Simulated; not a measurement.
## Molecular dynamics of LiAlH4

The input (input.yaml):

```yaml
accuracy: low
crystal:
  lattice:
    - [0.058295, 5.21327, 3.247451]
    - [0.058295, -5.21327, 3.247451]
    - [6.400542, 0.0, 0.0]
  atoms:
    - { symbol: Li, position: [0.12775392, 0.90307309, 0.38417285] }
    - { symbol: Li, position: [0.07279139, 0.45743731, 0.03273425] }
    - { symbol: Al, position: [0.62557322, 0.43581137, 0.41303188] }
    - { symbol: Al, position: [0.61838454, 0.8400986, 0.17312217] }
    - { symbol: H, position: [-0.06111056, 0.62077197, 1.03582956] }
    - { symbol: H, position: [0.27900754, 0.68609368, 0.64234402] }
    - { symbol: H, position: [0.33685403, 0.72465702, 0.22710756] }
    - { symbol: H, position: [-0.02778728, 0.53336298, 0.37837159] }
    - { symbol: H, position: [0.15147008, 0.34630463, 0.35300196] }
    - { symbol: H, position: [0.03689537, 0.14934634, 0.16463818] }
    - { symbol: H, position: [0.04955348, -0.00052121, 0.62801375] }
    - { symbol: H, position: [0.28531926, 0.33973083, 0.79595459] }
    - { symbol: Li, position: [0.54904772, 0.43875499, 0.8352105] }
    - { symbol: Li, position: [0.57662922, 0.0351696, 0.67113114] }
    - { symbol: Al, position: [0.06838264, -0.03538799, 0.8617142] }
    - { symbol: Al, position: [0.15737152, 0.40760959, 0.57955365] }
    - { symbol: H, position: [0.76689475, 0.02134926, 0.44317643] }
    - { symbol: H, position: [0.6268239, 0.23676899, 0.09653961] }
    - { symbol: H, position: [0.82900381, 0.31949056, 0.67242251] }
    - { symbol: H, position: [0.34252747, 0.06580863, 0.91347934] }
    - { symbol: H, position: [0.66147289, 0.75824755, 0.84610892] }
    - { symbol: H, position: [0.58661655, 0.61569382, 0.56972679] }
    - { symbol: H, position: [0.44104448, 0.18556541, 0.56152976] }
    - { symbol: H, position: [0.53282291, 0.45982142, 0.20755177] }
basis:
  ecutwfc: 420.0
kpoints:
  mp_grid: { grid: [2, 2, 2] }
hamiltonian:
  xc: pbe
scf:
  occupations: { method: fermi_dirac, width: 0.05 }
  lower_state_search: "off"
md:
  timestep: 0.5
  n_steps: 350
  ensemble: nvt_langevin
  temperature: 1560.0
  initial_velocities: maxwell_boltzmann
  seed: 923199
  friction: 0.05
```

Run as:

```bash
$ dft run input.yaml --threads 1 --pin off --max-ram 3072MiB --backend cpu --events-out ev --progress --plain --runs-dir out
```

It goes on from the last frame of an earlier run, with new velocities.

Output, in part (step lines):

```
md step     0: t =     0.00 fs  T =  1495.0 K  F+E_penalty+E_count = -3217.97445400 eV  E_kin = 4.637849 eV  (7 SCF iters)
md step     1: t =     0.50 fs  T =  1426.1 K  F+E_penalty+E_count = -3217.84203980 eV  E_kin = 4.424218 eV  (6 SCF iters)
md step     2: t =     1.00 fs  T =  1372.4 K  F+E_penalty+E_count = -3217.77990422 eV  E_kin = 4.257600 eV  (6 SCF iters)
md step     3: t =     1.50 fs  T =  1346.6 K  F+E_penalty+E_count = -3217.80374288 eV  E_kin = 4.177337 eV  (6 SCF iters)
md step     4: t =     2.00 fs  T =  1407.7 K  F+E_penalty+E_count = -3217.90511231 eV  E_kin = 4.367138 eV  (6 SCF iters)
md step     5: t =     2.50 fs  T =  1523.6 K  F+E_penalty+E_count = -3218.08153449 eV  E_kin = 4.726547 eV  (5 SCF iters)
md step     6: t =     3.00 fs  T =  1413.7 K  F+E_penalty+E_count = -3218.31007854 eV  E_kin = 4.385621 eV  (5 SCF iters)
md step     7: t =     3.50 fs  T =  1508.6 K  F+E_penalty+E_count = -3218.54523508 eV  E_kin = 4.679970 eV  (5 SCF iters)
[... lines left out ...]
md step   350: t =   175.00 fs  T =  1233.3 K  F+E_penalty+E_count = -3220.66812425 eV  E_kin = 3.826067 eV  (6 SCF iters)
```

The steps, from the saved trajectory:

```csv
time (fs),T (K),potential energy less start (eV)
0.0,1495,0.000
5.5,1869,-1.594
11.0,1865,-2.307
16.5,1657,-2.840
22.0,1079,-2.518
27.5,1158,-2.787
33.0,1277,-2.959
38.5,1511,-3.532
44.0,1102,-3.483
49.5,1584,-4.035
55.0,1674,-2.964
60.5,1594,-3.179
66.0,1641,-2.531
71.5,2060,-3.620
77.0,1530,-2.840
82.5,1570,-3.293
88.0,1249,-3.057
93.5,1236,-2.564
99.0,1868,-3.757
104.5,1398,-2.457
110.0,1142,-3.122
115.5,1207,-2.656
121.0,1378,-3.811
126.5,1198,-2.666
132.0,1569,-3.433
137.5,1589,-2.612
143.0,1606,-2.681
148.5,1203,-2.954
154.0,1165,-3.140
159.5,1210,-3.360
165.0,1331,-3.706
170.5,1163,-2.317
```

The run went to its last step. The mean temperature of the second half is 14 % below the set value. A run of 0.17 ps of so small a system gives no equilibrium averages. Limits of this set-up: coarse k mesh, low accuracy level.

Mean squared displacements from the first frame to the last, about the centre of mass: Li 1.23 Å², Al 0.49 Å², H 2.24 Å².

Last frame:

```xyz
24
Lattice="0.0583 5.2133 3.2475 0.0583 -5.2133 3.2475 6.4005 0.0000 0.0000" Properties=species:S:1:pos:R:3
Li 1.240 -3.876 2.963
Li 0.945 -0.735 1.200
Al 2.151 1.459 3.273
Al 1.143 -1.327 4.450
H 5.720 -2.534 3.616
H 3.269 -2.046 3.532
H 0.792 -2.267 3.245
H 1.513 -2.951 1.296
H 3.066 -1.041 1.401
H 0.152 0.267 0.082
H 3.790 0.719 -0.239
H 5.058 -3.031 1.434
Li 5.400 1.115 3.277
Li 4.462 4.043 2.135
Al 5.105 1.074 0.646
Al 4.112 -1.960 1.925
H 2.234 4.629 1.997
H 0.288 3.054 2.422
H 3.694 0.814 3.678
H 4.544 1.821 1.952
H 6.225 -0.347 4.415
H 5.332 -0.461 1.982
H 2.878 2.730 2.310
H 1.296 0.112 3.046
```

Run time: 14 min on 1 thread of Arm Neoverse V1, on a shared host, peak memory 0.45 GiB.
